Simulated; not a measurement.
Working through a charge-density difference against the sublattices of AlSn, space group P-6m2

Program: an electronic-structure code through its Python package.

The cells in order, each with its output:

```python
import dft as az
import numpy as np

VECTORS = np.array([
    [4.19810562, 0.0, 0.0],
    [-2.09905281, 3.63566611, 0.0],
    [0.0, 0.0, 3.306847],
])
SITES = [
    ("Al", (0.0, 0.0, 0.0)),
    ("Sn", (1 / 3, 2 / 3, 0.5)),
]
```

```python
def on_lattice(cell):
    crystal = az.Crystal(lattice=az.Lattice.of(cell))
    for symbol, position in SITES:
        crystal = crystal.atom(symbol, position)
    return crystal
```

```python
def solve(crystal):
    return (
        crystal.calculation()
        .functional("pbe")
        .occupations("fermi_dirac", width=0.15)
        .basis(460, grid_basis="typed")
        .kpoints(8, 8, 9)
        .density()
        .run(threads=1)
    )
```

```python
whole = solve(on_lattice(VECTORS))
difference = whole.density().channels[0].density_e_per_ang3.copy()
binding = whole.report["free_energy_ev"]
for element in ["Al", "Sn"]:
    part = az.Crystal(lattice=az.Lattice.of(VECTORS))
    for symbol, position in SITES:
        if symbol == element:
            part = part.atom(symbol, position)
    alone = solve(part)
    difference -= alone.density().channels[0].density_e_per_ang3
    binding -= alone.report["free_energy_ev"]
    print(f"{element} sublattice: {alone.report['n_electrons']:g} electrons, {alone.report['n_iterations']} iterations")

voxel = abs(np.linalg.det(VECTORS)) / difference.size
print(f"energy of the crystal less its unpolarised sublattices: {binding / len(SITES):.4f} eV/atom")
print(f"net charge of the difference {difference.sum() * voxel:.5f} e, charge rearranged {0.5 * np.abs(difference).sum() * voxel:.3f} e")
print(f"extremes {difference.min():.4f} and {difference.max():.4f} e/A^3")
for (symbol, position) in SITES:
    index = tuple(int(round(p * n)) % n for p, n in zip(position, difference.shape))
    print(f"  change of the pseudo-density at the grid point nearest {symbol}: {difference[index]:+.4f} e/A^3")
```

    Al sublattice: 3 electrons, 6 iterations
    Sn sublattice: 14 electrons, 7 iterations
    energy of the crystal less its unpolarised sublattices: -1.0719 eV/atom
    net charge of the difference 0.00000 e, charge rearranged 0.360 e
    extremes -0.0446 and 0.0794 e/A^3
      change of the pseudo-density at the grid point nearest Al: -0.0254 e/A^3
      change of the pseudo-density at the grid point nearest Sn: +0.0794 e/A^3

Caveats:
- For a metal this k-point mesh is coarse: on a finer one energies can move by several to tens of meV an atom and pressures by half a GPa or more, differences at one mesh by less.
- Grid values close to the nuclei reflect the PAW or pseudopotential construction, not the all-electron fields.
- The structure comes from a database of computed cells and needn't be a stable or known phase.
- Charge moved counts every rearrangement, bonding and polarisation too, and is no transfer between atoms; the bare sublattices are artificial references. Values near the nuclei depend on the potentials.
- Run time: 6.5 s on 1 thread of Arm Neoverse V1 (shared host), peak memory 0.4 GiB.
